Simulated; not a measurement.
# Mo(111) (Fm-3m bulk, slab 7 Å thick) with one adsorbed F in a 2 × 2 cell: relaxation and tunnelling images

The task: relax Mo(111) (Fm-3m bulk, slab 7 Å thick) with one adsorbed F in a 2 × 2 cell and compute the vacuum tail of its states by energy, as an STM tip samples it, and see how charge moves on adsorption.

Computed with an electronic-structure code (DFT PBE, scalar-relativistic, plane waves, PAW, unless a step's input says otherwise).

## 1. The structure to begin with

It takes space group Cm (No. 8, monoclinic). Conventional cell: a = 9.871 Å, b = 5.699 Å, c = 28.540 Å, α = 90.00°, β = 90.00°, γ = 90.00°. Mo (site symmetry m) has 9 Mo at 2.85 Å as nearest neighbours. Mo (site symmetry 1) has 9 Mo at 2.85 Å as nearest neighbours. Mo (site symmetry m) has 12 Mo at 2.85 Å as nearest neighbours. Mo (site symmetry 1) has 12 Mo at 2.85 Å as nearest neighbours. Only part of the 13 independent sites is listed.

As a file:

```cif
data_structure
_symmetry_space_group_name_H-M 'Cm'
_symmetry_Int_Tables_number 8
_cell_length_a 9.8714
_cell_length_b 5.6993
_cell_length_c 28.5402
_cell_angle_alpha 90.000
_cell_angle_beta 90.000
_cell_angle_gamma 90.000
_cell_volume 1605.67
loop_
_atom_site_label
_atom_site_type_symbol
_atom_site_symmetry_multiplicity
_atom_site_Wyckoff_symbol
_atom_site_fract_x
_atom_site_fract_y
_atom_site_fract_z
_atom_site_occupancy
Mo1 Mo 2 a 0.33333 0.50000 0.64962 1
Mo2 Mo 4 b 0.08333 0.25000 0.64962 1
Mo3 Mo 2 a 0.33333 0.00000 0.64962 1
Mo4 Mo 2 a 0.16667 0.50000 0.56809 1
Mo5 Mo 4 b 0.91667 0.25000 0.56809 1
Mo6 Mo 2 a 0.16667 0.00000 0.56809 1
Mo7 Mo 4 b 0.25000 0.75000 0.48657 1
Mo8 Mo 2 a 0.50000 0.00000 0.48657 1
Mo9 Mo 2 a 0.00000 0.00000 0.48657 1
Mo10 Mo 2 a 0.33333 0.50000 0.40504 1
Mo11 Mo 4 b 0.08333 0.25000 0.40504 1
Mo12 Mo 2 a 0.33333 0.00000 0.40504 1
F1 F 2 a 0.08333 0.00000 0.35038 1
```

Slab cut from the bulk at the bulk's listed lattice constants, lower half held.

## 2. Relaxing the atoms

input.yaml

```yaml
crystal:
  lattice:
    - [5.69928066, 0.0, 0.0]
    - [-2.84964032, 4.93572184, 0.0]
    - [0.0, 0.0, 28.5401649698]
  atoms:
    - { symbol: Mo, position: [0.333333335, 0.166666665, 0.3503833986] }
    - { symbol: Mo, position: [0.333333335, 0.666666665, 0.3503833986] }
    - { symbol: Mo, position: [0.833333335, 0.166666665, 0.3503833986] }
    - { symbol: Mo, position: [0.833333335, 0.666666665, 0.3503833986] }
    - { symbol: Mo, position: [0.166666665, 0.333333335, 0.4319078657] }
    - { symbol: Mo, position: [0.166666665, 0.833333335, 0.4319078657] }
    - { symbol: Mo, position: [0.666666665, 0.333333335, 0.4319078657] }
    - { symbol: Mo, position: [0.666666665, 0.833333335, 0.4319078657] }
    - { symbol: Mo, position: [0.0, 0.0, 0.5134323241] }
    - { symbol: Mo, position: [0.0, 0.5, 0.5134323241] }
    - { symbol: Mo, position: [0.5, 0.0, 0.5134323241] }
    - { symbol: Mo, position: [0.5, 0.5, 0.5134323241] }
    - { symbol: Mo, position: [0.333333335, 0.166666665, 0.5949567912] }
    - { symbol: Mo, position: [0.333333335, 0.666666665, 0.5949567912] }
    - { symbol: Mo, position: [0.833333335, 0.166666665, 0.5949567912] }
    - { symbol: Mo, position: [0.833333335, 0.666666665, 0.5949567912] }
    - { symbol: F, position: [0.583333335, 0.916666665, 0.6496166014], spin: 1.0 }
basis:
  ecutwfc: 600.0
  fft_grid_basis: typed
kpoints:
  mp_grid: { grid: [6, 6, 1] }
hamiltonian:
  xc: pbe
  pseudopotentials: { kind: paw }
scf:
  occupations: { method: gaussian, width: 0.1 }
output:
  forces: true
  eigenvalues: true
  populations: true
efield:
  axis: 3
  dipole_correction: true
  ramp_width: 0.04
magnetization:
  spin_polarized: true
relax:
  adjacent_minimum: "off"
  f_tol: 0.04
  max_steps: 40
  constraints: [{ sites: [0, 1, 2, 3, 4, 5, 6, 7] }]
```

On the command line:

```sh
> dft run input.yaml --threads 4 --pin off --max-ram 8847MiB --backend cpu --events-out ev --progress --plain --runs-dir out
```

Standard output:

```text
Warning: RAYON_NUM_THREADS=4 ignored (pool sized by the plan → 4); use --threads N
Engine: dft, aarch64-unknown-linux-gnu
Pseudopotentials: kind: paw
Pseudopotential: Mo, paw, valence charge 14, recommended cutoff 420 eV (normal), Mo.paw
Pseudopotential: F, paw, valence charge 7, recommended cutoff 420 eV (normal), F.paw
Functional definition: PBE
  parameter kappa = 0.804
  parameter beta = 0.06672455060314922
  exchange = pbe_x(kappa = kappa, mu = beta*pi^2/3)
  correlation = pbe_c(beta = beta)
Crystal: 17 atoms, lattice volume = 802.837 Å³
Basis set: ecut = 600 eV, 26863 PW (Γ), exchange–correlation on 96×96×480 points (8 copies of the dense FFT grid, shifted against one another)
Bands: 140, of which v1, the nominal top of the filled ones, is band 116 counted from 1 (115 counted from 0)
Symmetry: 2 space group operations
k-points: 13 of 36 (time reversal used)
Non-local potential: Mo, projectors of the file, l = 0: 3, l = 1: 2, l = 2: 2, l = 3: 1
Non-local potential: F, projectors of the file, l = 0: 2, l = 1: 2, l = 2: 1
PAW form: soft (Blöchl's): semilocal exchange-correlation on the pseudo side does not see the compensation charge
PAW one-centre angular grid: Mo, 590 points (default); XC on 64 Gauss nodes
PAW one-centre angular grid: F, 110 points (default); XC on 64 Gauss nodes
Initial density: superposition of atomic densities (neutral atoms: chi_scale 0, normalization atom)
Starting moments: Σ|m| = 1 μB on 1 of 17 sites
Initial wavefunctions: pseudopotential atomic-orbital guess
Functional: x = pbe(κ = 0.804, μ = 0.2195149727645171), c = pbe(β = 0.06672455060314922)
SCF iter   1: F=—  HF=-80102.753486 eV  |F-HF|=—  |Δ(HF+E_count)|=         —  Δρ=3.30e-2 (↑3.06e-2 ↓3.30e-2)  dr2=1.39e2  dr2_m=8.05e-1  M=0.122 μB ∫|m|=0.305 μB  β_m=0.34  ethr=3.10e-3  p=-0.000 e·Å  D=-5.43e-7 V/Å  ΔV_dip=0.00 eV  dr2_dipole=5.57e-1  V_vac-E_F(+/−)=6.41/6.41 eV  ⟨swp⟩=9.8  Hψ=18648  notcnv=0
Mixer restart at iter 1: flushing history
efield: sawtooth ramp at fractional position 0.9800 (placed from the atoms, in the widest stretch of the axis that holds none; the zero of the levels goes with the place), width 0.0400; the density the first Hamiltonian is built on has a dipole p = -0.000 e·Å; the dipole correction subtracts the counter field D = -5.43e-7 V/Å, which shifts the + side's vacuum level by +0.00 eV against the − side's; the planar-averaged density in the ramp window peaks in size at 1.6e-6 e/Å³
preconditioner: auto → LDOS  [metal: Δε(μ)=0.054 eV  Ē_g=4.067 eV  σ=0.100 eV  W_gap=0.28  n_scr=140 (ndim 8)  ℏωp=13.2 eV  f_vac=0.599  D(μ)=11.34/eV (n_scr^D=68)]
spin=Collinear: LDOS preconditioning applied to the charge; magnetization (m = ρ↑ − ρ↓) channel mixes plain (no charge-response kernel on spin).
SCF iter   2: F=—  HF=-80092.482906 eV  |F-HF|=—  |Δ(HF+E_count)|=    1.03e1  Δρ=1.82e-2 (↑1.76e-2 ↓1.82e-2)  dr2=1.69e1  dr2_m=4.25e-1  M=0.168 μB ∫|m|=0.269 μB  β_m=0.42  ethr=3.10e-3  p=0.003 e·Å  D=7.78e-4 V/Å  ΔV_dip=-0.02 eV  dr2_dipole=5.67e-2  V_vac-E_F(+/−)=5.34/5.36 eV  ⟨swp⟩=3.5  Hψ=7537  notcnv=0  defer=377
density mixer auto → msr1: a metal under ldos (density of states about μ 2.54 of a free-electron gas's, 140 screened modes)
SCF iter   3: F=—  HF=-80090.443103 eV  |F-HF|=—  |Δ(HF+E_count)|=    2.04e0  Δρ=8.59e-3 (↑8.59e-3 ↓7.94e-3)  dr2=4.92e0  dr2_m=1.16e-1  M=0.114 μB ∫|m|=0.174 μB  β_m=0.71  ethr=3.10e-3  p=-0.004 e·Å  D=-9.72e-4 V/Å  ΔV_dip=0.03 eV  dr2_dipole=2.27e-2  V_vac-E_F(+/−)=4.69/4.66 eV  ⟨swp⟩=2.3  Hψ=5641  notcnv=0  defer=377
SCF iter   4: F=—  HF=-80090.480976 eV  |F-HF|=—  |Δ(HF+E_count)|=   3.79e-2  Δρ=3.42e-3 (↑3.42e-3 ↓2.92e-3)  dr2=5.03e-1  dr2_m=1.03e-2  M=0.033 μB ∫|m|=0.055 μB  β_m=0.63  ethr=2.13e-3  p=-0.007 e·Å  D=-1.60e-3 V/Å  ΔV_dip=0.05 eV  dr2_dipole=3.22e-3  V_vac-E_F(+/−)=4.94/4.89 eV  ⟨swp⟩=2.2  Hψ=4384  notcnv=0  defer=373
SCF iter   5: F=—  HF=-80090.446575 eV  |F-HF|=—  |Δ(HF+E_count)|=   3.44e-2  Δρ=1.29e-3 (↑1.29e-3 ↓1.25e-3)  dr2=4.26e-1  dr2_m=1.02e-3  M=0.015 μB ∫|m|=0.028 μB  β_m=0.73  ethr=2.18e-4  p=-0.011 e·Å  D=-2.49e-3 V/Å  ΔV_dip=0.07 eV  dr2_dipole=1.10e-3  V_vac-E_F(+/−)=4.93/4.86 eV  ⟨swp⟩=2.0  Hψ=5172  notcnv=0  defer=373
SCF iter   6: F=—  HF=-80090.435741 eV  |F-HF|=—  |Δ(HF+E_count)|=   1.08e-2  Δρ=3.75e-4 (↑3.75e-4 ↓3.21e-4)  dr2=6.65e-3  dr2_m=1.72e-4  M=0.014 μB ∫|m|=0.020 μB  β_m=0.72  ethr=1.85e-4  p=-0.010 e·Å  D=-2.16e-3 V/Å  ΔV_dip=0.06 eV  dr2_dipole=3.64e-4  V_vac-E_F(+/−)=4.78/4.72 eV  ⟨swp⟩=1.1  Hψ=3645  notcnv=0  defer=373
SCF iter   7: F=—  HF=-80090.435344 eV  |F-HF|=—  |Δ(HF+E_count)|=         —  Δρ=1.52e-4 (↑1.30e-4 ↓1.52e-4)  dr2=4.33e-3  dr2_m=7.98e-6  M=0.010 μB ∫|m|=0.012 μB  β_m=0.72  ethr=2.88e-6  p=-0.011 e·Å  D=-2.37e-3 V/Å  ΔV_dip=0.07 eV  dr2_dipole=3.51e-4  V_vac-E_F(+/−)=4.74/4.67 eV  ⟨swp⟩=3.3  Hψ=8043  notcnv=0  defer=373
SCF iter   8: F=—  HF=-80090.435316 eV  |F-HF|=—  |Δ(HF+E_count)|=   2.87e-5  Δρ=4.78e-5 (↑4.15e-5 ↓4.78e-5)  dr2=4.11e-4  dr2_m=7.49e-7  M=0.007 μB ∫|m|=0.008 μB  β_m=0.83  ethr=1.87e-6  p=-0.011 e·Å  D=-2.47e-3 V/Å  ΔV_dip=0.07 eV  dr2_dipole=4.52e-5  V_vac-E_F(+/−)=4.73/4.66 eV  ⟨swp⟩=1.0  Hψ=3641  notcnv=0  defer=373
SCF iter   9: F=—  HF=-80090.435323 eV  |F-HF|=—  |Δ(HF+E_count)|=   7.92e-6  Δρ=2.41e-5 (↑2.13e-5 ↓2.41e-5)  dr2=5.07e-5  dr2_m=2.45e-7  M=0.004 μB ∫|m|=0.005 μB  β_m=0.77  ethr=1.78e-7  p=-0.012 e·Å  D=-2.65e-3 V/Å  ΔV_dip=0.08 eV  dr2_dipole=4.47e-6  V_vac-E_F(+/−)=4.72/4.65 eV  ⟨swp⟩=2.0  Hψ=4539  notcnv=0  defer=373
SCF iter  10: F=-80090.435325 eV  HF=-80090.435326 eV  |F-HF|=4.74e-7  |Δ(HF+E_count)|=   2.08e-6  Δρ=6.98e-6 (↑6.98e-6 ↓6.19e-6)  dr2=2.99e-6  dr2_m=8.53e-8  M=0.003 μB ∫|m|=0.003 μB  ethr=1.73e-8  p=-0.012 e·Å  D=-2.75e-3 V/Å  ΔV_dip=0.08 eV  dr2_dipole=2.11e-8  V_vac-E_F(+/−)=4.72/4.64 eV  ⟨swp⟩=14.0  Hψ=18945  notcnv=0
WARN: the starting moments were not kept: the SCF closed with an absolute magnetisation of 2.8e-3 μB, where they sum to 1 μB in size (1 site). That is at most 0.1 of that sum. Measured as dr2_m measures the in/out step, that magnetisation stands 2.3e-7 eV from none, at or under the dr2_threshold of 4.0e-5 eV: it is no larger than a step whose dr2_m would equal this threshold. The system may hold no moment; this SCF shows only that its start led to no more than that. To try another start: raise the starting moments (crystal.atoms[].spin, magnetization.per_species, magnetization.initial_magnetization, or on a non-collinear deck that types none of these the spinor_matrix: blocks that start its atoms; where the total moment is fixed, keep their sum and leave initial_magnetization as it is; typed ones take the place of any that the run laid by itself, positive ones on a crystal's lanthanoids without a Hubbard term where scf.initial_density.shell_occupations: [] is typed) or, if the notice of its spin-set hold's release reads "site moments contracting" or "site moments show no strong build", lengthen the hold (scf.mixing.spin_hold: { on: { confirm: 4 } }). Each may lead to a state that holds a moment. A second SCF, from the converged charge density, with the starting moments and any scf.initial_density.shell_occupations laid on it anew, would have followed, and was not run: the deck does not ask for one (magnetization.retry_lost_moments is false, the default). To let it run, set magnetization.retry_lost_moments: true and run the deck again, where that key's refused combinations let it; where memory then withholds it, that run's warning says so.
SCF 1 converged in 10 iterations: F = -80090.435325 eV  dr2 = 2.99e-6
relax step   1: F+E_penalty+E_count = -80090.43532506 eV  Δ(F+E_penalty+E_count) = +0.000e0 eV  max|allowed force component| = 1.016e0 eV/Å  Δτ_max = 0.0000 Å  (10 SCF iters, dr2 threshold 4.00e-5 eV, accepted)
[... from here on, the SCF cycles and remarks between the steps are left out ...]
relax step   2: F+E_penalty+E_count = -80090.86072893 eV  Δ(F+E_penalty+E_count) = -4.254e-1 eV  max|allowed force component| = 5.453e-1 eV/Å  Δτ_max = 0.1948 Å  (6 SCF iters, dr2 threshold 6.46e-5 eV, accepted)
relax step   3: F+E_penalty+E_count = -80091.16659901 eV  Δ(F+E_penalty+E_count) = -3.059e-1 eV  max|allowed force component| = 6.559e-1 eV/Å  Δτ_max = 0.1922 Å  (6 SCF iters, dr2 threshold 1.86e-5 eV, accepted)
relax step   4: F+E_penalty+E_count = -80091.35987049 eV  Δ(F+E_penalty+E_count) = -1.933e-1 eV  max|allowed force component| = 5.445e-1 eV/Å  Δτ_max = 0.1954 Å  (6 SCF iters, dr2 threshold 1.00e-4 eV, accepted)
relax step   5: F+E_penalty+E_count = -80091.42286352 eV  Δ(F+E_penalty+E_count) = -6.299e-2 eV  max|allowed force component| = 3.708e-1 eV/Å  Δτ_max = 0.1207 Å  (7 SCF iters, dr2 threshold 1.00e-4 eV, accepted)
relax step   6: F+E_penalty+E_count = -80091.47714386 eV  Δ(F+E_penalty+E_count) = -5.428e-2 eV  max|allowed force component| = 3.328e-1 eV/Å  Δτ_max = 0.1936 Å  (6 SCF iters, dr2 threshold 6.37e-5 eV, accepted)
relax step   7: F+E_penalty+E_count = -80091.50308634 eV  Δ(F+E_penalty+E_count) = -2.594e-2 eV  max|allowed force component| = 2.286e-1 eV/Å  Δτ_max = 0.1157 Å  (6 SCF iters, dr2 threshold 5.13e-5 eV, accepted)
relax step   8: F+E_penalty+E_count = -80091.56580840 eV  Δ(F+E_penalty+E_count) = -6.272e-2 eV  max|allowed force component| = 1.392e-1 eV/Å  Δτ_max = 0.2000 Å  (7 SCF iters, dr2 threshold 2.46e-5 eV, accepted)
relax step   9: F+E_penalty+E_count = -80091.57326143 eV  Δ(F+E_penalty+E_count) = -7.453e-3 eV  max|allowed force component| = 3.991e-1 eV/Å  Δτ_max = 0.2000 Å  (8 SCF iters, dr2 threshold 7.19e-6 eV, accepted)
relax step  10: F+E_penalty+E_count = -80091.59790675 eV  Δ(F+E_penalty+E_count) = -2.465e-2 eV  max|allowed force component| = 2.269e-1 eV/Å  Δτ_max = 0.1951 Å  (7 SCF iters, dr2 threshold 5.91e-5 eV, accepted)
relax step  11: F+E_penalty+E_count = -80091.59382115 eV  Δ(F+E_penalty+E_count) = +4.086e-3 eV  max|allowed force component| = 1.953e-1 eV/Å  Δτ_max = 0.1041 Å  (7 SCF iters, dr2 threshold 1.66e-5 eV, rejected (line search))
relax step  12: F+E_penalty+E_count = -80091.60734026 eV  Δ(F+E_penalty+E_count) = -9.434e-3 eV  max|allowed force component| = 6.969e-2 eV/Å  Δτ_max = 0.0484 Å  (8 SCF iters, accepted)
relax step  13: F+E_penalty+E_count = -80091.60852466 eV  Δ(F+E_penalty+E_count) = -1.184e-3 eV  max|allowed force component| = 2.894e-2 eV/Å  Δτ_max = 0.0252 Å  (8 SCF iters, accepted)
SCF converged after 8 iterations
Magnetization: 0.0000 μB (115.5000 up, 115.5000 down)
Absolute magnetization: 0.0001 μB (∫|ρ↑−ρ↓|, with the PAW one-centre terms)
Spin contamination: 0.0000 ħ² per cell (⟨S²⟩ above its minimum at these occupations)
Per-site moments (μB) at R_I (Å): [(1.3673152113044112e-6, 1.1754766360686597), (-2.10631773665013e-6, 1.1754766360686597), (-2.1063177365198597e-6, 1.1754766360686597), (1.9909779765272647e-6, 1.1754766360686597), (8.277425506441044e-7, 1.083054700683774), (-5.004723475091296e-7, 1.0903700496573578), (-5.004723472903934e-7, 1.0903700496573574), (5.084727844584336e-7, 1.0762450582159246), (-1.3303976161665642e-6, 1.0593576492412335), (8.111898198211909e-7, 1.041941394076291), (-1.5002798357987814e-6, 1.1137188431028087), (-1.3303976162488418e-6, 1.0593576492412335), (6.228569112903783e-6, 1.0387866138232889), (-4.690148189949421e-7, 0.8603894548516016), (-4.6901481880216926e-7, 0.8603894548516013), (5.169301330538758e-6, 1.041941394076291), (4.1410013836515776e-7, 0.8603894548516013)]
Free energy (F): -80091.608525 eV
Harris-Foulkes:  -80091.608525 eV  (|F-HF|=4.34e-9)
Internal energy: -80091.514934 eV  (E = F + TS)
E sigma→0 (E₀):  -80091.561729 eV
Entropy (-TS):   -0.093590 eV (-5.505 meV/atom)
Fermi energy:    3.436473 eV
Dipole field:    D = -0.002031 V/Å  (p = -0.009011 e·Å, saw-weighted, corrected)
Work function:   Φ+ = 4.7859 eV   Φ− = 4.7280 eV
Levels:          The Fermi level and band energies are counted from a zero that moves with the ramp; work functions are not
--- Per-component energies (eV) ---
  E_band       = -4804.567043
  E_kinetic    = 7242.061088
  E_local      = -385000.632569  (includes V_loc(G=0)·N_el)
  E_nonlocal   = 2372.276380
  E_hartree    = 188349.629278
  E_xc         = -2999.042295
  E_vxc        = -3743.836510  (∫ρ·V_xc dr)
  E_paw        = -51423.574675  (= ΣΔE_a)
  E_vpaw       = -2373.362490  (= ΣTr[D̂ρ^β])
  E_aug_tail   = 0.000355  (compensation charges beyond the density's cutoff)
  E_efield     = 0.000009  (sawtooth field / dipole correction)
  E_vefield    = -0.317219  (∫n·V_field dr)
  E_ewald      = 161367.767495
  E_smearing   = -0.093590  (= −TS)
  E_closure    = -0.000000  (closes the sum)
  Σ components = -80091.608525   (vs F -80091.608525, Δ=0.00e0)
--- Forces (eV/Å), atoms counted from 1 ---
  atom   1  Mo     0.04200145    -0.02424955     0.22326830
  atom   2  Mo     0.05792019     0.04874686     0.22179007
  atom   3  Mo    -0.01325593    -0.07453378     0.22179007
  atom   4  Mo     0.13165084    -0.07600865     0.10705326
  atom   5  Mo     0.00329030    -0.00189966    -0.19297593
  atom   6  Mo     0.20141850     0.51885504    -0.11995300
  atom   7  Mo    -0.34863239    -0.43386106    -0.11995300
  atom   8  Mo    -0.07048474     0.04069438    -0.33403328
  atom   9  Mo    -0.01224354     0.01669891    -0.00953095
  atom  10  Mo     0.01379269    -0.00796322     0.02806612
  atom  11  Mo    -0.00680973     0.00393160    -0.02894174
  atom  12  Mo    -0.02058345     0.00225376    -0.00953095
  atom  13  Mo     0.01524557    -0.00880203     0.02275901
  atom  14  Mo     0.00528649    -0.01126271     0.02082797
  atom  15  Mo     0.01239704     0.00105312     0.02082797
  atom  16  Mo    -0.00309398     0.00178631    -0.02884984
  atom  17  F     -0.00791952     0.00457234    -0.02260625
  max |Σ_I F_I| component: 2.02e-5 eV/Å
--- Band table (eV; the first three rows and the last of 26) ---
  k-point 0 ↑: bands = ["-57.6070", "-57.4939", "-57.4530", "-57.4157", "-57.3667", "-57.3280", "-57.2996", "-57.2750", "-57.2670", "-57.2631", "-57.2456", "-57.1998", "-57.1969", "-57.1831", "-57.1647", "-57.1122", "-32.3693", "-32.2755", "-32.1939", "-32.1853", "-32.1154", "-32.0644", "-32.0422", "-31.9855", "-31.9560", "-31.9249", "-31.8388", "-31.7997", "-31.7992", "-31.7921", "-31.6709", "-31.6298", "-31.5761", "-31.4561", "-31.4411", "-31.4258", "-31.3787", "-31.3508", "-31.3288", "-31.3165", "-31.2729", "-31.2684", "-31.2401", "-31.1983", "-31.1819", "-31.1668", "-31.1593", "-31.1419", "-31.1071", "-31.0610", "-31.0317", "-31.0276", "-31.0200", "-31.0099", "-30.9893", "-30.9721", "-30.9623", "-30.8875", "-30.8808", "-30.8405", "-30.8285", "-30.7957", "-30.7933", "-30.7833", "-21.2651", "-3.6167", "-3.4341", "-2.9198", "-2.7892", "-1.7931", "-1.4742", "-1.2871", "-1.2263", "-1.1902", "-1.0755", "-1.0141", "-0.9646", "-0.9498", "-0.8162", "-0.4941", "-0.4763", "-0.3608", "-0.3177", "-0.2909", "-0.1746", "0.0159", "0.0629", "0.3561", "0.5345", "0.7373", "1.0945", "1.1881", "1.4554", "1.5686", "1.6979", "1.8100", "1.8517", "2.0094", "2.2000", "2.4083", "2.4480", "2.6345", "2.6915", "2.8429", "2.8522", "2.9759", "3.0360", "3.1478", "3.1821", "3.2693", "3.2928", "3.3549", "3.4544", "3.5133", "3.6094", "3.7119", "3.7883", "3.8138", "3.9586", "4.1462", "4.2565", "4.4941", "4.7062", "4.7923", "4.8280", "5.0534", "5.0870", "5.0905", "5.2733", "5.4315", "5.4941", "5.6905", "5.7196", "5.8111", "5.9165", "5.9724", "6.0518", "6.2636", "6.4087", "6.5042"]
[... 3 lines left out ...]
--- Relaxed structure (13 steps of the walk, 12 accepted, 0 SCFs on fresh bases) ---
  F+E_penalty+E_count = -80091.60852466 eV   max|allowed force component| = 2.894e-2 eV/Å
  atoms:
    - { symbol: Mo, position: [0.333333335, 0.166666665, 0.3503833986] }
    - { symbol: Mo, position: [0.33333333500000006, 0.6666666650000002, 0.3503833986] }
    - { symbol: Mo, position: [0.8333333350000001, 0.166666665, 0.3503833986] }
    - { symbol: Mo, position: [0.8333333350000001, 0.6666666650000002, 0.3503833986] }
    - { symbol: Mo, position: [0.16666666500000002, 0.33333333500000006, 0.4319078657] }
    - { symbol: Mo, position: [0.1666666650000001, 0.8333333350000001, 0.4319078657] }
    - { symbol: Mo, position: [0.6666666650000002, 0.333333335, 0.4319078657] }
    - { symbol: Mo, position: [0.6666666650000002, 0.8333333350000001, 0.4319078657] }
    - { symbol: Mo, position: [-0.06608410191323427, 0.06076327359005599, 0.5085251964221367] }
    - { symbol: Mo, position: [-0.061178012495730794, 0.5611780124957308, 0.5095413410726807] }
    - { symbol: Mo, position: [0.4472324369071648, 0.052767563092835215, 0.5194754347266421] }
    - { symbol: Mo, position: [0.4392367264099441, 0.5660841019132343, 0.5085251964221367] }
    - { symbol: Mo, position: [0.20954460383400764, 0.2904553961659923, 0.5826077593718577] }
    - { symbol: Mo, position: [0.25495879475679767, 0.7468929343945166, 0.5975103168127848] }
    - { symbol: Mo, position: [0.7531070656054834, 0.24504120524320241, 0.5975103168127848] }
    - { symbol: Mo, position: [0.7868859356548326, 0.7131140643451674, 0.5807543845216406] }
    - { symbol: F, position: [0.49269020036985356, 1.0073097996301466, 0.6509123594740994] }
--- Löwdin populations: 17 sites ---
  site symbol       q [e]    m [muB]
     0     Mo     13.9607     0.0000
     1     Mo     13.9632    -0.0000
     2     Mo     13.9632    -0.0000
     3     Mo     13.9559     0.0000
     4     Mo     13.9004     0.0000
     5     Mo     13.9016    -0.0000
     6     Mo     13.9016    -0.0000
     7     Mo     13.9018     0.0000
     8     Mo     13.9066    -0.0000
     9     Mo     13.8881     0.0000
    10     Mo     13.9053    -0.0000
    11     Mo     13.9066    -0.0000
    12     Mo     13.9273     0.0000
    13     Mo     13.7542     0.0000
    14     Mo     13.7542     0.0000
    15     Mo     13.9709     0.0000
    16      F      7.4343     0.0000
  spilling = 0.004779 (of n_electrons = 231.000000)
```

It took 42 min on 4 threads of Arm Neoverse V1, shared host; peak memory 5.5 GiB.

Relaxation path:

| step | energy from step 1 (eV/cell) | largest force component (eV/Å) |
| --- | --- | --- |
| 1 | 0.0000 | 1.0164 |
| 2 | -0.4254 | 0.5453 |
| 3 | -0.7313 | 0.6559 |
| 4 | -0.9245 | 0.5445 |
| 5 | -0.9875 | 0.3708 |
| 6 | -1.0418 | 0.3328 |
| 7 | -1.0678 | 0.2286 |
| 8 | -1.1305 | 0.1392 |
| 9 | -1.1379 | 0.3991 |
| 10 | -1.1626 | 0.2269 |
| 11 | -1.1585 | 0.1953 |
| 12 | -1.1720 | 0.0697 |
| 13 | -1.1732 | 0.0289 |

Step 1 is the start. Step 11 was tried and not accepted.

A dipole layer in the vacuum cancels the field that periodic copies would set up if the slab's two faces differ.

Atoms 1, 2, 3, 4, 5, 6, 7, 8, counted from 1, stay fixed.

Read from this run: work function 4.79 eV (top face), 4.73 eV (bottom face); dipole along +c -0.009 e·Å per cell.

[end of part 1 of 4]
